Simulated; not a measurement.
# SrFe2As2: relaxing cell and atoms and relaxing the atoms

The task, for SrFe2As2: 2 runs in a chain (relaxing cell and atoms and relaxing the atoms).

Computed with an electronic-structure code (DFT PBEsol, scalar-relativistic, plane waves, PAW, unless a step's input says otherwise).

**What is known from experiment.**

SrFe₂As₂ is tetragonal (I4/mmm, ThCr₂Si₂ type) at room temperature and becomes orthorhombic (Fmmm) on cooling [2]. Rietveld refinement of powder X-ray data gives a = 3.9259 ± 0.0002 Å and c = 12.375 ± 0.001 Å for the tetragonal cell [1]. Crushed Sn-flux crystals give a = 3.928 ± 0.003 Å and c = 12.392 ± 0.009 Å [3]. The a values agree within error, while the c values differ by 0.017 Å, about twice the larger uncertainty.

Neutron scattering on a single crystal places the magnetic and structural transitions together at 200.0 ± 0.5 K [5]. Resistivity and susceptibility of a Sn-flux crystal give 202 K [3], and self-flux crystals show a joint transition at 192 K [4]. Another self-flux crystal orders at 200 K [7], so the choice of flux alone does not account for the spread. Low-temperature data therefore call for a calculation on the antiferromagnetic orthorhombic cell, not on a nonmagnetic tetragonal one.

Polarized Raman scattering at room temperature, on microcrystals within a polycrystalline sample, finds E_g modes at 114 and 264 cm⁻¹, A₁g (As along z) at 182 cm⁻¹ and B₁g (Fe along z) at 204 cm⁻¹ [1]. Inelastic neutron scattering on powder shows peaks in the phonon density of states at 12 and 21 meV, positions given jointly for the Ba and Sr compounds, and at 25 and 32 meV, the latter two softening on heating [9]. These are maxima of a neutron-weighted spectrum, not zone-centre frequencies.

The ⁵⁷Fe isomer shift at 298 K is 0.31 ± 0.01 mm/s, measured with a ⁵⁷Co/Rh source and a velocity scale calibrated with α-Fe [2]. Related iron arsenides usually lie at roughly 0.4 mm/s relative to α-Fe, so the zero of this value may be that of the source and should be checked before comparison.

In the antiferromagnetic phase, quantum oscillations with the field along c have frequencies of 370 ± 20 T (α), 140 ± 20 T (β) and 70 ± 20 T (γ), with effective masses of 2.0 ± 0.1 mₑ for α and 1.5 ± 0.1 mₑ for β [8]. The masses include many-body renormalization. An electronic heat capacity coefficient of about 3.3 mJ/(mol K²) is quoted from earlier work [8].

Several values depend more heavily on a model. The temperature dependence of the transient reflectivity yields a spin-density-wave charge gap of 2Δ/(k_BT_SDW) = 7.2 ± 1 [7]. Relaxation times above about 230 K give λ⟨(ħω)²⟩ = 110 ± 10 meV², which becomes λ ≈ 0.25 if the Eliashberg function follows the phonon density of states [7]. A latent heat of about 200 J/mol, quoted from earlier work, presupposes a first-order transition, whereas another study inferred second-order behaviour [6]. A maximum superconducting transition temperature of 27 K, also quoted, was found under pressure [6]; it is an early value, and later pressure studies reported higher ones.

The absolute resistivities are doubtful. At room temperature a polycrystal gives 0.83 mΩ cm and a Bridgman crystal 1.09 mΩ cm in the ab plane [6]; grain boundaries and c-axis transport would favour the opposite order, so neither value should be taken as the intrinsic one. The ⁵⁷Fe quadrupole splitting at 298 K is fitted as −0.13 ± 0.01 mm/s [2], but a paramagnetic powder without texture does not fix its sign.

Sources

[1] "Raman scattering study of (K$_x$Sr$_{1-x}$)Fe$_2$As$_2$ ($x$ = 0.0, 0.4)" (2008, arXiv:0807.2284)
[2] "Structural and magnetic phase transitions in the ternary iron arsenides SrFe2As2 and EuFe2As2" (2008, arXiv:0806.4782)
[3] "Evidence for Coexistence of Superconductivity and Magnetism in Single Crystals of Co-doped SrFe$_2$As$_2$" (2008, arXiv:0812.2091)
[4] "Itinerant Spin Excitations in SrFe2As2 Measured by Inelastic Neutron Scattering" (2010, arXiv:1011.3831)
[5] "Close correlation between magnetic properties and the soft phonon mode of the structural transition in BaFe$_{2}$As$_{2}$ and SrFe$_{2}$As$_{2}$" (2014, arXiv:1410.7761)
[6] "Effect of pressure on the magnetostructural transition in SrFe2As2" (2008, arXiv:0807.4283)
[7] "Electron-phonon coupling and charge gap in spin-density-wave iron-pnictides from quasiparticle relaxation dynamics" (2010, arXiv:1002.2582)
[8] "Quantum oscillations in the parent magnetic phase of an iron arsenide high temperature superconductor" (2008, arXiv:0806.4726)
[9] "Magnetic Lattice Dynamics of the Oxygen-Free FeAs Pnictides: How Sensitive are Phonons to Magnetic Ordering?" (2010, arXiv:1007.1711)

This is context; the session makes no direct comparison.

## Step 1: Starting point

It takes space group I4/mmm (No. 139, tetragonal). Conventional cell: a = 3.924 Å, b = 3.924 Å, c = 12.360 Å, α = 90.00°, β = 90.00°, γ = 90.00°. Sr (site symmetry 4/mmm) has 8 As at 3.27 Å and 8 Fe at 3.66 Å as nearest neighbours. Fe (site symmetry -4m2) is surrounded by 4 As at 2.39 Å. As (site symmetry 4mm) has 4 Fe at 2.39 Å and 4 Sr at 3.27 Å as nearest neighbours.

Structure file:

```xyz
10
Lattice="5.5500 0.0000 0.0000 0.0000 5.5500 0.0000 2.7750 0.0000 6.1800" Properties=species:S:1:pos:R:3 pbc="T T T"
Sr    0.0000    0.0000    0.0000
Sr    2.7750    2.7750    0.0000
Fe    1.3875    1.3875    3.0900
Fe    4.1625    4.1625    3.0900
Fe    4.1625    1.3875    3.0900
Fe    1.3875    4.1625    3.0900
As    5.5500    0.0000    4.4496
As    2.7750    2.7750    4.4496
As    2.7750    0.0000    1.7304
As    5.5500    2.7750    1.7304
```

The structure rests on an entry of the Crystallography Open Database; cell or positions may have been set otherwise for this series.

## Step 2: Relaxing cell and atoms: SrFe2As2, no spin

Contents of input.yaml:

```yaml
crystal:
  lattice:
    - [5.55, 0.0, 0.0]
    - [0.0, 5.55, 0.0]
    - [2.775, 0.0, 6.18]
  atoms:
    - { symbol: Sr, position: [0.0, 0.0, 0.0] }
    - { symbol: Sr, position: [0.5, 0.5, 0.0] }
    - { symbol: Fe, position: [0.0, 0.25, 0.5] }
    - { symbol: Fe, position: [0.5, 0.75, 0.5] }
    - { symbol: Fe, position: [0.5, 0.25, 0.5] }
    - { symbol: Fe, position: [0.0, 0.75, 0.5] }
    - { symbol: As, position: [0.64, 0.0, 0.72] }
    - { symbol: As, position: [0.14, 0.5, 0.72] }
    - { symbol: As, position: [0.36, 0.0, 0.28] }
    - { symbol: As, position: [0.86, 0.5, 0.28] }
scf:
  occupations: { method: gaussian, width: 0.05 }
output:
  forces: true
  stress: true
  write_density: true
  write_potential: true
  elf: true
  volumetric_format: npy
hamiltonian:
  xc: pbesol
relax:
  f_tol: 0.01
  cell: { stress_tol: 0.05 }
kpoints:
  mp_grid: { grid: [8, 8, 6] }
```

Run with:

```console
> dft run input.yaml --threads 8 --pin off --max-ram 16384MiB --backend cpu --events-out ev --progress --plain --runs-dir out
```

The program printed:

```text
Warning: crystal.symmetry: narrowed to the stabiliser of the k-point mesh — unitary ops 16 → 8; excluded 8 operations that carry a point of the 8×8×6 mesh (shift [0, 0, 0]) off the mesh (the run samples exactly the mesh kpoints.mp_grid names, as under crystal.symmetry.detect: false, and its converged state has the mesh's symmetry, not the crystal's; ε∞, the Born charges and the force constants of a linear response (`dielectric:` by the response, `phonons.method: dfpt`) are averaged over those of the crystal's operations that the state keeps within a tolerance, where `mesh_tensors`, `unaveraged_element` or `gamma_mean_max_change_ev_ang2` stands beside them; a row that `dielectric.field_direction` solves alone is averaged likewise, with nothing beside; a Γ-centred mesh of equal divisions is mapped onto itself by every operation and keeps the whole group, as does a half-shifted one under kpoints.further_shifts: images)
Warning: RAYON_NUM_THREADS=8 ignored (pool sized by the plan → 8); use --threads N
Engine: dft, x86_64-unknown-linux-gnu
Pseudopotentials: kind: paw
Pseudopotential: Sr, paw, valence charge 10, recommended cutoff 420 eV (normal), Sr.paw
Pseudopotential: Fe, paw, valence charge 16, recommended cutoff 420 eV (normal), Fe.paw
Pseudopotential: As, paw, valence charge 15, recommended cutoff 420 eV (normal), As.paw
Functional definition: PBEsol
  exchange = pbesol_x
  correlation = pbesol_c
Crystal: 10 atoms, lattice volume = 190.359 Å³
Basis set: ecut = 420 eV, 3763 PW (Γ), exchange–correlation on 80×80×96 points (8 copies of the dense FFT grid, shifted against one another)
Bands: 87, of which v1, the nominal top of the filled ones, is band 72 counted from 1 (71 counted from 0)
Symmetry: 8 space group operations
k-points: 130 of 384
Non-local potential: Sr, projectors of the file, l = 0: 3, l = 1: 2, l = 2: 2
Non-local potential: Fe, projectors of the file, l = 0: 3, l = 1: 2, l = 2: 3, l = 3: 1
Non-local potential: As, projectors of the file, l = 0: 2, l = 1: 2, l = 2: 3, l = 3: 1
PAW form: soft (Blöchl's): semilocal exchange-correlation on the pseudo side does not see the compensation charge
PAW frozen core: Sr, regenerated for the run's functional, and the local potential with it (the file was generated under x = pbe(κ = 0.804, μ = 0.2195149727645171), c = pbe(β = 0.06672455060314922))
PAW frozen core: Fe, regenerated for the run's functional, and the local potential with it (the file was generated under x = pbe(κ = 0.804, μ = 0.2195149727645171), c = pbe(β = 0.06672455060314922))
PAW frozen core: As, regenerated for the run's functional, and the local potential with it (the file was generated under x = pbe(κ = 0.804, μ = 0.2195149727645171), c = pbe(β = 0.06672455060314922))
PAW one-centre angular grid: Sr, 110 points (default); XC on 64 Gauss nodes
PAW one-centre angular grid: Fe, 590 points (default); XC on 64 Gauss nodes
PAW one-centre angular grid: As, 590 points (default); XC on 64 Gauss nodes
Initial density: superposition of atomic densities (neutral atoms: chi_scale 0, normalization atom), corrected by the library's trained network
Initial wavefunctions: pseudopotential atomic-orbital guess
Functional: x = pbesol(κ = 0.804, μ = 0.12345679012345678), c = pbesol(β = 0.046)
SCF iter   1: F=—  HF=-44037.066720 eV  |F-HF|=—  |Δ(HF+E_count)|=         —  Δρ=1.14e-2  dr2=1.82e-1  ethr=1.77e-3  ⟨swp⟩=7.3  Hψ=47871  notcnv=0  defer=119
preconditioner: auto → Kerker (q_TF=auto, 2.604 Å⁻¹)  [metal: Δε(μ)=0.005 eV  Ē_g=8.272 eV  σ=0.050 eV  W_gap=0.05  n_scr=62 (ndim 8)  ℏωp=22.2 eV  f_vac=0.000  D(μ)=10.28/eV (n_scr^D=100)]
SCF iter   2: F=—  HF=-44037.050392 eV  |F-HF|=—  |Δ(HF+E_count)|=   1.63e-2  Δρ=5.37e-3  dr2=4.97e-2  ethr=1.27e-4  ⟨swp⟩=2.0  Hψ=15678  notcnv=0  defer=890
SCF iter   3: F=—  HF=-44037.046199 eV  |F-HF|=—  |Δ(HF+E_count)|=   4.19e-3  Δρ=9.85e-4  dr2=1.07e-3  ethr=3.45e-5  ⟨swp⟩=2.0  Hψ=13651  notcnv=0  defer=890
SCF iter   4: F=—  HF=-44037.046141 eV  |F-HF|=—  |Δ(HF+E_count)|=   5.81e-5  Δρ=3.21e-4  dr2=2.29e-4  ethr=7.44e-7  ⟨swp⟩=2.1  Hψ=17439  notcnv=0  defer=890
SCF iter   5: F=—  HF=-44037.046138 eV  |F-HF|=—  |Δ(HF+E_count)|=   3.31e-6  Δρ=1.91e-4  dr2=1.05e-4  ethr=1.59e-7  ⟨swp⟩=2.5  Hψ=15973  notcnv=0  defer=890
SCF iter   6: F=—  HF=-44037.046123 eV  |F-HF|=—  |Δ(HF+E_count)|=   1.47e-5  Δρ=1.03e-4  dr2=3.39e-5  ethr=7.30e-8  ⟨swp⟩=2.1  Hψ=12644  notcnv=0  defer=890
SCF iter   7: F=—  HF=-44037.046018 eV  |F-HF|=—  |Δ(HF+E_count)|=   1.06e-4  Δρ=3.57e-5  dr2=6.99e-6  ethr=2.35e-8  ⟨swp⟩=2.0  Hψ=14320  notcnv=0  defer=890
SCF iter   8: F=—  HF=-44037.046017 eV  |F-HF|=—  |Δ(HF+E_count)|=   7.22e-7  Δρ=1.93e-5  dr2=7.86e-7  ethr=4.85e-9  ⟨swp⟩=2.2  Hψ=14224  notcnv=0  defer=890
SCF iter   9: F=—  HF=-44037.046017 eV  |F-HF|=—  |Δ(HF+E_count)|=   1.72e-7  Δρ=6.95e-6  dr2=2.33e-7  ethr=5.46e-10  ⟨swp⟩=2.0  Hψ=17524  notcnv=0  defer=890
SCF iter  10: F=-44037.046017 eV  HF=-44037.046017 eV  |F-HF|=9.37e-9  |Δ(HF+E_count)|=   2.35e-8  Δρ=1.85e-6  dr2=1.12e-8  ethr=6.94e-11  ⟨swp⟩=8.2  Hψ=70617  notcnv=0
SCF 1 converged in 10 iterations: F = -44037.046017 eV  dr2 = 1.12e-8
relax step   1: F+E_penalty+E_count = -44037.04601680 eV  Δ(F+E_penalty+E_count) = +0.000e0 eV  max|allowed force component| = 1.603e0 eV/Å  Δτ_max = 0.0000 Å  P = -9.518 GPa  Ω = 190.359 Å³  (10 SCF iters, dr2 threshold 1.00e-7 eV, accepted)
[... from here on, the SCF cycles and remarks between the steps are left out ...]
relax step   2: F+E_penalty+E_count = -44037.71885321 eV  Δ(F+E_penalty+E_count) = -6.728e-1 eV  max|allowed force component| = 8.044e-1 eV/Å  Δτ_max = 0.0235 Å  P = -2.469 GPa  Ω = 176.813 Å³  energy of the carried Pulay correction = +2.492e-3 eV  (8 SCF iters, dr2 threshold 1.00e-6 eV, accepted)
relax step   3: F+E_penalty+E_count = -44037.84682096 eV  Δ(F+E_penalty+E_count) = -1.280e-1 eV  max|allowed force component| = 2.496e-1 eV/Å  Δτ_max = 0.0769 Å  P = +0.625 GPa  Ω = 175.286 Å³  energy of the carried Pulay correction = +2.785e-3 eV  (8 SCF iters, dr2 threshold 1.00e-6 eV, accepted)
relax step   4: F+E_penalty+E_count = -44037.87757205 eV  Δ(F+E_penalty+E_count) = -3.075e-2 eV  max|allowed force component| = 4.949e-2 eV/Å  Δτ_max = 0.0225 Å  P = +0.587 GPa  Ω = 173.224 Å³  energy of the carried Pulay correction = +3.184e-3 eV  (7 SCF iters, dr2 threshold 1.00e-6 eV, accepted)
relax step   5: F+E_penalty+E_count = -44037.88399352 eV  Δ(F+E_penalty+E_count) = -6.421e-3 eV  max|allowed force component| = 6.259e-3 eV/Å  Δτ_max = 0.0021 Å  P = -0.165 GPa  Ω = 173.491 Å³  energy of the carried Pulay correction = +3.132e-3 eV  (7 SCF iters, dr2 threshold 1.00e-6 eV, accepted)
relax step   6: F+E_penalty+E_count = -44037.88427849 eV  Δ(F+E_penalty+E_count) = -2.850e-4 eV  max|allowed force component| = 3.553e-3 eV/Å  Δτ_max = 0.0021 Å  P = +0.022 GPa  Ω = 173.072 Å³  energy of the carried Pulay correction = +3.213e-3 eV  (6 SCF iters, dr2 threshold 8.95e-8 eV, accepted)
relax step   7: F+E_penalty+E_count = -44037.88153711 eV  Δ(F+E_penalty+E_count) = +2.741e-3 eV  max|allowed force component| = 3.675e-3 eV/Å  Δτ_max = 0.0000 Å  P = +0.023 GPa  Ω = 173.072 Å³  stress off target by 2.84e-2 GPa  SCF on the basis re-selected at this cell (its energy is not comparable with the rows above)  (7 SCF iters)
basis re-selected at this cell: Δ(F+E_penalty+E_count) = +2.741e-3 eV, ΔP = +0.001 GPa vs the last step (what re-selecting the basis moved, of the pressure what is left beyond the Pulay correction that the steps carried, after the strain that the cell walked since its last selection, with what the two solves' SCF thresholds leave and, on support functions, any second-order correction that the steps lacked; it is no measure of the basis error at this ecutwfc). The dense FFT grid was sized anew with the basis: this SCF ran on 40×40×45 points, the steps before it on 40×40×48, so part of this shift can come from that change (see relax.cell in the input reference). This SCF's stress stands 2.84e-2 GPa from its target on what of the cell is left free (relax.cell.stress_tol is 5.00e-2 GPa) and its largest allowed force component is 3.68e-3 eV/Å (relax.f_tol is 1.00e-2 eV/Å): within both
SCF converged after 7 iterations
Free energy (F): -44037.881537 eV
Harris-Foulkes:  -44037.881537 eV  (|F-HF|=1.46e-11)
Internal energy: -44037.873247 eV  (E = F + TS)
E sigma→0 (E₀):  -44037.877392 eV
Entropy (-TS):   -0.008290 eV (-0.829 meV/atom)
Fermi energy:    13.748851 eV
--- Per-component energies (eV) ---
  E_band       = -1949.496074
  E_kinetic    = 2343.552805
  E_local      = -21223.696772  (includes V_loc(G=0)·N_el)
  E_nonlocal   = -1389.010109
  E_hartree    = 9969.074857
  E_xc         = -1137.454445
  E_vxc        = -1260.572477  (∫ρ·V_xc dr)
  E_paw        = -17805.383675  (= ΣΔE_a)
  E_vpaw       = -357.922688  (= ΣTr[D̂ρ^β])
  E_aug_tail   = 0.003368  (compensation charges beyond the density's cutoff)
  E_ewald      = -14799.810493
  E_core_change = 4.851216  (= ΣΔE_core)
  E_smearing   = -0.008290  (= −TS)
  E_closure    = -0.000000  (closes the sum)
  Σ components = -44037.881537   (vs F -44037.881537, Δ=0.00e0)
--- Forces (eV/Å), atoms counted from 1 ---
  atom   1  Sr     0.00000000     0.00000000     0.00000000
  atom   2  Sr     0.00000000    -0.00000000     0.00000000
  atom   3  Fe    -0.00000000     0.00026380    -0.00000000
  atom   4  Fe    -0.00000000     0.00026380    -0.00000000
  atom   5  Fe     0.00000000    -0.00026380     0.00000000
  atom   6  Fe     0.00000000    -0.00026380     0.00000000
  atom   7  As     0.00010370     0.00000000     0.00367512
  atom   8  As     0.00010370     0.00000000     0.00367512
  atom   9  As    -0.00010370    -0.00000000    -0.00367512
  atom  10  As    -0.00010370    -0.00000000    -0.00367512
  max |Σ_I F_I| component: 8.24e-17 eV/Å
--- Stress (GPa, compression-positive) ---
        0.021747       0.000000      -0.000705
        0.000000       0.028408      -0.000000
       -0.000705      -0.000000       0.019918
  P = ⅓ Tr σ = 0.0234 GPa (0.234 kbar)
--- Band table (eV; the first three rows and the last of 130) ---
  k-point 0: bands = ["-72.4883", "-72.4800", "-72.4800", "-72.4720", "-38.8521", "-38.8508", "-38.8407", "-38.8395", "-38.7566", "-38.7554", "-38.7484", "-38.7472", "-38.6035", "-38.5931", "-38.5931", "-38.5844", "-21.8116", "-21.8096", "-21.8074", "-21.8057", "-21.8057", "-21.8054", "-21.8049", "-21.8049", "-21.8021", "-21.8018", "-21.7958", "-21.7951", "-21.7841", "-21.7803", "-21.7795", "-21.7793", "-21.7691", "-21.7660", "-21.7648", "-21.7630", "-21.3957", "-21.3566", "-3.7043", "-3.6986", "-3.5077", "-3.4400", "-3.4400", "-3.3889", "0.7711", "2.3586", "2.9239", "2.9610", "7.9508", "7.9732", "8.1528", "9.8857", "10.0824", "10.2050", "10.2057", "10.3407", "10.4839", "10.7893", "10.7893", "11.2339", "11.6287", "11.6967", "12.0926", "12.1319", "12.9963", "13.0026", "13.0646", "13.1955", "13.2751", "13.3914", "13.3971", "13.5733", "13.6289", "13.6295", "14.3148", "14.4411", "14.5713", "14.5933", "16.3843", "16.3851", "16.7607", "17.8772", "18.0012", "18.6765", "18.6852", "18.7450", "18.8793"]
[... 3 lines left out ...]
--- Relaxed structure (6 steps of the walk, 6 accepted, 1 SCFs on fresh bases) ---
  F+E_penalty+E_count = -44037.88153711 eV   max|allowed force component| = 3.675e-3 eV/Å   (the final SCF, on the basis selected at the relaxed cell)
  cell:  # Å, volume = 173.0724 Å³
    - [5.5503898900206385, 0.0, 0.0013885383141403098]
    - [0.0, 5.550000856306381, 0.0]
    - [2.7767411011871457, 0.0, 5.619078165034954]
  atoms:
    - { symbol: Sr, position: [-5.2934928786249915e-20, 7.325690354631751e-22, 1.1227983663280306e-19] }
    - { symbol: Sr, position: [0.5000000000000001, 0.5, 8.131516293641283e-20] }
    - { symbol: Fe, position: [0.0, 0.24996629202980672, 0.49999999999999994] }
    - { symbol: Fe, position: [0.5000000000000001, 0.7499662920298067, 0.5] }
    - { symbol: Fe, position: [0.5000000000000001, 0.25003370797019336, 0.5] }
    - { symbol: Fe, position: [0.0, 0.7500337079701934, 0.49999999999999994] }
    - { symbol: As, position: [0.6458077546841736, 7.325690354631275e-22, 0.7080529839247239] }
    - { symbol: As, position: [0.1458077546841735, 0.5, 0.7080529839247238] }
    - { symbol: As, position: [0.35419224531582655, 7.325690354632491e-22, 0.29194701607527623] }
    - { symbol: As, position: [0.8541922453158265, 0.5, 0.29194701607527623] }
```

Wall time 3.5 min (8 threads of Intel Xeon Platinum 8175M at 2.50GHz (Skylake/Cascade Lake), shared host); peak memory 2.2 GiB.

Relaxation path:

```csv
step,energy from step 1 (eV/cell),largest force component (eV/Å),pressure (GPa),volume (Å³)
1,0.0000,1.6026,-9.52,190.36
2,-0.6728,0.8044,-2.47,176.81
3,-0.8008,0.2496,0.63,175.29
4,-0.8316,0.0495,0.59,173.22
5,-0.8380,0.0063,-0.17,173.49
6,-0.8383,0.0036,0.02,173.07
7,-0.8355,0.0037,0.02,173.07
```

Step 1 is the start. Step 7 repeats the geometry before it on a plane-wave basis chosen anew for that cell, so its energy need not be comparable with the rows above.

|  | before | after | change |
| --- | --- | --- | --- |
| a (Å) | 5.550 | 5.550 | 0.0 % |
| b (Å) | 5.550 | 5.550 | 0.0 % |
| c (Å) | 6.774 | 6.268 | -7.5 % |
| β (°) | 65.82 | 63.69 | -3.2 % |
| volume (Å³/atom) | 19.04 | 17.31 | -9.1 % |
| shortest distance (Å) | 2.387 | 2.284 | -4.3 % |
| space group (0.01 Å) | I4/mmm | I4/mmm | same |

Density in a lattice plane of the grid's cell (edges 5.55 and 6.27 Å, at 0.000 of the third edge), which holds Sr and As.

Ten even steps from ' ' (0.07 e/Å³) to '@' (29.23 e/Å³):
```
                                            
                                            
                                            
                        ......              
                        ::++##--..          
                        ..++@@%%--          
                          ..==++--          
                              ..            
                                            
                                            
                                            
              ..                            
            --++==..                        
            --%%@@++..                      
            ..--##++::                      
                ......                      
                                            
                                            
                                            
                                            
```
Columns run along the first of these edges and rows up along the second, over one cell in 22 and 20 even steps from the bottom left corner. Atoms in the plane (fractional): Sr at (1.00, 0.00), As at (0.65, 0.71), As at (0.35, 0.29).

ELF in the same plane.

Values, 12 rows by 10 columns:
```
0.74 0.82 0.65 0.09 0.50 0.64 0.62 0.43 0.10 0.76
0.58 0.74 0.37 0.11 0.62 0.67 0.60 0.67 0.44 0.10
0.07 0.06 0.06 0.16 0.58 0.60 0.18 0.35 0.64 0.37
0.28 0.14 0.12 0.22 0.45 0.62 0.28 0.18 0.59 0.54
0.35 0.27 0.25 0.27 0.34 0.49 0.57 0.48 0.57 0.52
0.38 0.42 0.46 0.46 0.42 0.38 0.42 0.46 0.46 0.42
0.35 0.52 0.57 0.48 0.57 0.49 0.34 0.27 0.25 0.27
0.28 0.54 0.59 0.18 0.28 0.62 0.45 0.22 0.12 0.14
0.07 0.37 0.64 0.35 0.18 0.60 0.58 0.16 0.06 0.06
0.58 0.10 0.44 0.67 0.60 0.67 0.62 0.11 0.37 0.74
0.74 0.76 0.10 0.43 0.62 0.64 0.50 0.09 0.65 0.82
0.00 0.78 0.46 0.09 0.28 0.34 0.28 0.09 0.46 0.78
```
Columns run along the first of these edges and rows up along the second, over one cell in 10 and 12 even steps from the bottom left corner. Atoms in the plane (fractional): Sr at (1.00, 0.00), As at (0.65, 0.71), As at (0.35, 0.29).

Both are smooth fields of the valence electrons: close to the nuclei they are not physical.

Outside the cores ELF peaks at 0.68 in the shell around As, 1.0 Å from As.

[end of part 1 of 2]
